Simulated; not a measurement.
# BGeF+ (quartet): correlated methods under varied settings, part 2 of 2

Gaussian basis; the settings change from run to run. The steps go on from the part before.

### Step 7. CCSD(T)/cc-pVDZ

in.yaml reads:

```yaml
crystal:
  periodic: [false, false, false]
  atoms:
    - {symbol: F, position_ang: [0.000000, 0.000000, -1.510700]}
    - {symbol: B, position_ang: [0.000000, 0.000000, -0.230200]}
    - {symbol: Ge, position_ang: [0.000000, 0.000000, 1.740900]}
basis:
  gaussian: {orbitals: cc-pVDZ}
total_charge: 1
magnetization: {spin_polarized: true, initial_magnetization: 3}
hamiltonian: {xc: {name: B3LYP}}
correlation: {method: ccsd_t, electrons: valence}
```

Run with:

```console
dft run in.yaml --threads 1 --pin off --events-out ev --progress --plain --max-ram 2393MiB
```

What it wrote:

```text
Functional definition: B3LYP
  name "B3LYP"
  cite "Stephens, Devlin, Chabalowski & Frisch, J. Phys. Chem. 98, 11623 (1994) doi:10.1021/j100096a001"
  cite "Becke, Phys. Rev. A 38, 3098 (1988) doi:10.1103/PhysRevA.38.3098"
  cite "Lee, Yang & Parr, Phys. Rev. B 37, 785 (1988) doi:10.1103/PhysRevB.37.785"
  cite "Vosko, Wilk & Nusair, Can. J. Phys. 58, 1200 (1980) doi:10.1139/p80-159"
  parameter a0 = 0.2
  parameter ax = 0.72
  parameter ac = 0.81
  exchange = (1 - a0 - ax)*slater_x + ax*b88_x + a0*exact_x
  correlation = (1 - ac)*vwn_rpa_c + ac*lyp_c
589 factors; integrals over basis functions are off by at most 9.6e-4 eV
mean field evaluation 1: about -59884.1037 eV, gradient 5.8e1 eV
mean field evaluation 2: about -59884.1817 eV, gradient 5.8e1 eV
mean field evaluation 4: about -59898.4266 eV, gradient 1.8e1 eV
mean field evaluation 8: about -59900.7842 eV, gradient 1.5e-1 eV
mean field evaluation 16: about -59900.7993 eV, gradient 1.7e-4 eV
mean field evaluation 32: about -59770.1937 eV, gradient 8.0e1 eV
mean field -59900.79933613 eV, -2201.3137733827 hartree, gradient 1.6e-6 eV, S^2 3.752678; 0 other end points of the search recorded, 0 dependent functions left out
11 core orbitals not correlated: weight in the atoms' cores, before any rotation towards them, 1.000 or more for the frozen orbitals, at most 0.000 for the correlated occupied ones
reference -59840.47710674 eV, -2199.0969723406 hartree; 13, 10 occupied and 31, 34 virtual orbitals, 589 factors
second order -9.07512204 eV of doubles, -0.52819027 eV of singles
cycle   1  -9.06293775 eV  change    5.2e-1 eV  update   1.1e-1
cycle   2  -9.39760573 eV  change   -3.3e-1 eV  update   4.9e-2
cycle   3  -9.46692585 eV  change   -6.9e-2 eV  update   1.5e-2
cycle   4  -9.47546051 eV  change   -8.5e-3 eV  update   6.7e-3
cycle   5  -9.47514225 eV  change    3.2e-4 eV  update   3.8e-3
cycle   6  -9.47599934 eV  change   -8.6e-4 eV  update   1.5e-3
cycle   7  -9.47591416 eV  change    8.5e-5 eV  update   5.5e-4
cycle   8  -9.47591206 eV  change    2.1e-6 eV  update   1.9e-4
cycle   9  -9.47601842 eV  change   -1.1e-4 eV  update   6.1e-5
cycle  10  -9.47601304 eV  change    5.4e-6 eV  update   2.1e-5
perturbative correction -0.35610686 eV, -0.0130866856 hartree
Total energy: -59850.30922664 eV, -2199.4582960825 hartree
```

Wall time 4.1 s (1 thread of Arm Neoverse V1, shared host).

From the report: ⟨S²⟩ of the determinant 3.753 (pure quartet: 3.75); correlation -9.8321 eV; T1 0.021; largest double amplitude 0.08. The orbitals are Kohn-Sham ones, so correlation energy and T1 don't compare with those on Hartree-Fock orbitals.

### Step 8. CASSCF(5,6)/cc-pVDZ

Edit in.yaml of step 7 so:

```diff
@@ -9,4 +9,5 @@
 total_charge: 1
-magnetization: {spin_polarized: true, initial_magnetization: 3}
-hamiltonian: {xc: {name: B3LYP}}
-correlation: {method: ccsd_t, electrons: valence}
+magnetization: {spin_polarized: false, initial_magnetization: 3}
+hamiltonian: {pseudopotentials: {relativity: scalar}}
+correlation: {active_space: {window: {electrons: 5, orbitals: 6}, states: [{multiplicity: 4, weights: [1, 0.5]}], root: 0}}
+accuracy: high
```

Launched as before.

What it wrote:

```text
Functional definition: HF
  name "HF"
  cite "Fock, Z. Phys. 61, 126 (1930) doi:10.1007/BF01340294"
  parent pbe
  exchange = exact_x
  correlation = 0
1049 factors; integrals over basis functions are off by at most 4.4e-9 eV
mean field evaluation 1: about -60301.4505 eV, gradient 5.3e1 eV
mean field evaluation 2: about -60301.5463 eV, gradient 5.3e1 eV
mean field evaluation 4: about -60309.0652 eV, gradient 3.9e0 eV
mean field evaluation 8: about -60309.2730 eV, gradient 1.2e0 eV
mean field evaluation 16: about -60309.3403 eV, gradient 2.0e-5 eV
mean field evaluation 32: about -60309.2584 eV, gradient 1.1e0 eV
mean field -60309.34031506 eV, -2216.3273774395 hartree, gradient 1.8e-8 eV, S^2 3.750000; 2 other end points of the search recorded, 0 dependent functions left out
reference -60309.34031506 eV, -2216.3273774395 hartree; 24, 21 occupied and 31, 34 virtual orbitals, 1049 factors
state -60310.05546270 eV, -2216.3536586302 hartree
state -60306.34222327 eV, -2216.2171995984 hartree
Total energy: -60310.05546270 eV, -2216.3536586302 hartree
Relativity: scalar
```

Wall time 8.5 s (1 thread of Arm Neoverse V1, shared host).

From the report: 90 determinants; active occupations (of the averaged states) 1.96, 1.01, 0.99, 0.67, 0.35, 0.02.

### Step 9. CASSCF(13,8)/6-31G

in.yaml reads:

```yaml
crystal:
  periodic: [false, false, false]
  atoms:
    - {symbol: F, position_ang: [0.000000, 0.000000, -1.510700]}
    - {symbol: B, position_ang: [0.000000, 0.000000, -0.230200]}
    - {symbol: Ge, position_ang: [0.000000, 0.000000, 1.740900]}
basis:
  gaussian: {orbitals: 6-31G}
total_charge: 1
magnetization: {spin_polarized: false, initial_magnetization: 3}
correlation: {active_space: {window: {electrons: 13, orbitals: 8}}}
accuracy: high
scf: {lower_state_search: light}
output: {forces: true}
```

Same command.

What it wrote:

```text
Functional definition: HF
  name "HF"
  cite "Fock, Z. Phys. 61, 126 (1930) doi:10.1007/BF01340294"
  parent pbe
  exchange = exact_x
  correlation = 0
781 factors; integrals over basis functions are off by at most 5.2e-9 eV
mean field evaluation 1: about -59824.2677 eV, gradient 5.3e1 eV
mean field evaluation 2: about -59824.4340 eV, gradient 5.2e1 eV
mean field evaluation 4: about -59831.3563 eV, gradient 4.0e0 eV
mean field evaluation 8: about -59831.6502 eV, gradient 1.2e0 eV
mean field evaluation 16: about -59831.6933 eV, gradient 3.9e-5 eV
mean field evaluation 32: about -59831.5924 eV, gradient 1.9e0 eV
mean field -59831.69331155 eV, -2198.7741738212 hartree, gradient 2.0e-8 eV, S^2 3.750000; 2 other end points of the search recorded, 0 dependent functions left out
reference -59831.69331155 eV, -2198.7741738212 hartree; 24, 21 occupied and 23, 26 virtual orbitals, 781 factors
state -59831.69557256 eV, -2198.7742569117 hartree
the calculation of the forces begins
Total energy: -59831.69557256 eV, -2198.7742569117 hartree
Atom 0 at     0.000000     0.000000    -1.510700 Å, force    -0.000000     0.000000     0.449354 eV/Å
Atom 1 at     0.000000     0.000000    -0.230200 Å, force    -0.000000     0.000000     0.371553 eV/Å
Atom 2 at     0.000000     0.000000     1.740900 Å, force     0.000000    -0.000000    -0.820907 eV/Å
Dipole moment:    -0.000000     0.000000     0.169547 e Å
```

Run time: 8.5 s. Hardware: 1 thread of Arm Neoverse V1, shared host.

From the report: 56 determinants; active occupations 2.00, 2.00, 2.00, 2.00, 2.00, 1.00, 1.00, 1.00.

### Step 10. BCCD on ROHF/cc-pVDZ

in.yaml reads:

```yaml
crystal:
  periodic: [false, false, false]
  atoms:
    - {symbol: F, position_ang: [0.000000, 0.000000, -1.510700]}
    - {symbol: B, position_ang: [0.000000, 0.000000, -0.230200]}
    - {symbol: Ge, position_ang: [0.000000, 0.000000, 1.740900]}
basis:
  gaussian: {orbitals: cc-pVDZ}
total_charge: 1
magnetization: {spin_polarized: false, initial_magnetization: 3}
correlation: {method: bccd, electrons: outside_noble_gas, diis_vectors: 4}
output: {forces: true}
```

Launched as before.

What it wrote:

```text
Functional definition: HF
  name "HF"
  cite "Fock, Z. Phys. 61, 126 (1930) doi:10.1007/BF01340294"
  parent pbe
  exchange = exact_x
  correlation = 0
589 factors; integrals over basis functions are off by at most 9.6e-4 eV
mean field evaluation 1: about -59833.2989 eV, gradient 5.3e1 eV
mean field evaluation 2: about -59833.3499 eV, gradient 5.3e1 eV
mean field evaluation 4: about -59841.0021 eV, gradient 4.0e0 eV
mean field evaluation 8: about -59841.2096 eV, gradient 1.3e0 eV
mean field evaluation 16: about -59841.2753 eV, gradient 1.3e-6 eV
mean field evaluation 32: about -59837.8124 eV, gradient 1.1e1 eV
mean field evaluation 64: about -59836.6277 eV, gradient 3.9e0 eV
mean field evaluation 96: about -59834.6254 eV, gradient 1.9e-3 eV
mean field evaluation 128: about -59831.9650 eV, gradient 9.9e-2 eV
mean field evaluation 160: about -59831.9649 eV, gradient 2.2e-2 eV
mean field evaluation 192: about -59837.6029 eV, gradient 4.6e0 eV
mean field evaluation 224: about -59831.5078 eV, gradient 2.6e0 eV
mean field -59841.27528306 eV, -2199.1263047792 hartree, gradient 1.4e-6 eV, S^2 3.750000; 2 other end points of the search recorded, 0 dependent functions left out
mean field evaluation 256: about -59841.3293 eV, gradient 1.1e-1 eV
16 core orbitals not correlated: weight in the atoms' cores, before any rotation towards them, 0.999 or more for the frozen orbitals, at most 0.000 for the correlated occupied ones
reference -59841.27528306 eV, -2199.1263047792 hartree; 8, 5 occupied and 31, 34 virtual orbitals, 589 factors
second order -7.79915812 eV of doubles, -0.01725390 eV of singles
cycle   1  -7.91417615 eV  change   -9.7e-2 eV  update   9.9e-2
cycle   2  -8.18561926 eV  change   -2.7e-1 eV  update   4.6e-2
cycle   3  -8.29279821 eV  change   -1.1e-1 eV  update   3.1e-2
cycle   4  -8.28157779 eV  change    1.1e-2 eV  update   1.6e-2
cycle   5  -8.27468210 eV  change    6.9e-3 eV  update   8.4e-3
cycle   6  -8.27535950 eV  change   -6.8e-4 eV  update   3.0e-3
cycle   7  -8.27597910 eV  change   -6.2e-4 eV  update   1.1e-3
cycle   8  -8.27731601 eV  change   -1.3e-3 eV  update   3.8e-4
cycle   9  -8.27732293 eV  change   -6.9e-6 eV  update   1.6e-4
cycle  10  -8.27749142 eV  change   -1.7e-4 eV  update   7.2e-5
cycle  11  -8.27746848 eV  change    2.3e-5 eV  update   3.5e-5
cycle  12  -8.27746958 eV  change   -1.1e-6 eV  update   1.7e-5
cycle  13  -8.27745575 eV  change    1.4e-5 eV  update   1.0e-5
cycle  14  -8.27745534 eV  change    4.1e-7 eV  update   6.0e-6
cycle  15  -8.27745595 eV  change   -6.2e-7 eV  update   2.7e-6
cycle  16  -8.27745672 eV  change   -7.7e-7 eV  update   1.3e-6
the calculation of the forces begins
Total energy: -59849.55273978 eV, -2199.4304957029 hartree
Atom 0 at     0.000000     0.000000    -1.510700 Å, force     0.000000     0.000000     1.045597 eV/Å
Atom 1 at     0.000000     0.000000    -0.230200 Å, force    -0.000000    -0.000000    -0.312270 eV/Å
Atom 2 at     0.000000     0.000000     1.740900 Å, force    -0.000000     0.000000    -0.733327 eV/Å
Dipole moment:     0.000000    -0.000000     0.159778 e Å
```

Run time: 7.5 s. Hardware: 1 thread of Arm Neoverse V1, shared host.

From the report: correlation -8.2775 eV; largest double amplitude 0.08.

### Step 11. The runs in one table

```csv
level,correlated,functions,energy (eV),time
CCSD(T) on UHF/cc-pVDZ,outside noble gas,55,-59849.8722,1.9 s
MP2 on ROHF/cc-pVDZ,outside noble gas,55,-59849.0899,1.5 s
BCCD(T)/cc-pVDZ (on B3LYP orbitals),outside noble gas,55,-59849.6708,4.2 s
"CASSCF(3,4)/cc-pVDZ",,55,-59841.2753,3.2 s
MP2 on UHF/cc-pVDZ,outside noble gas,55,-59849.1176,1.2 s
CCSD(T)/cc-pVDZ (on B3LYP orbitals),valence,55,-59850.3092,4.1 s
"CASSCF(5,6)/cc-pVDZ (lowest root of an average, relativity set)",,55,-60310.0555,8.5 s
"CASSCF(13,8)/6-31G",,47,-59831.6956,8.5 s
BCCD on ROHF/cc-pVDZ,outside noble gas,55,-59849.5527,7.5 s
```

### Step 12. What came out

The summary covers parts 1 to 2.

| quantity | value |
| --- | --- |
| runs | 9 |
| quickest | MP2 on UHF/cc-pVDZ, 1.2 s |
| slowest | CASSCF(5,6)/cc-pVDZ (lowest root of an average, relativity set), 8.5 s |

**Reading.** Total energies in different bases, with other cores or another treatment of relativity can't be set against each other. «valence» and «outside noble gas» are the program's key words; the logs give how many orbitals each freezes, and for Ga to Kr the 3d shell needn't follow the word's plain sense. CASSCF(5,6)/cc-pVDZ (lowest root of an average, relativity set) took 7 times as long as MP2 on UHF/cc-pVDZ; the jobs differ in more than the method.
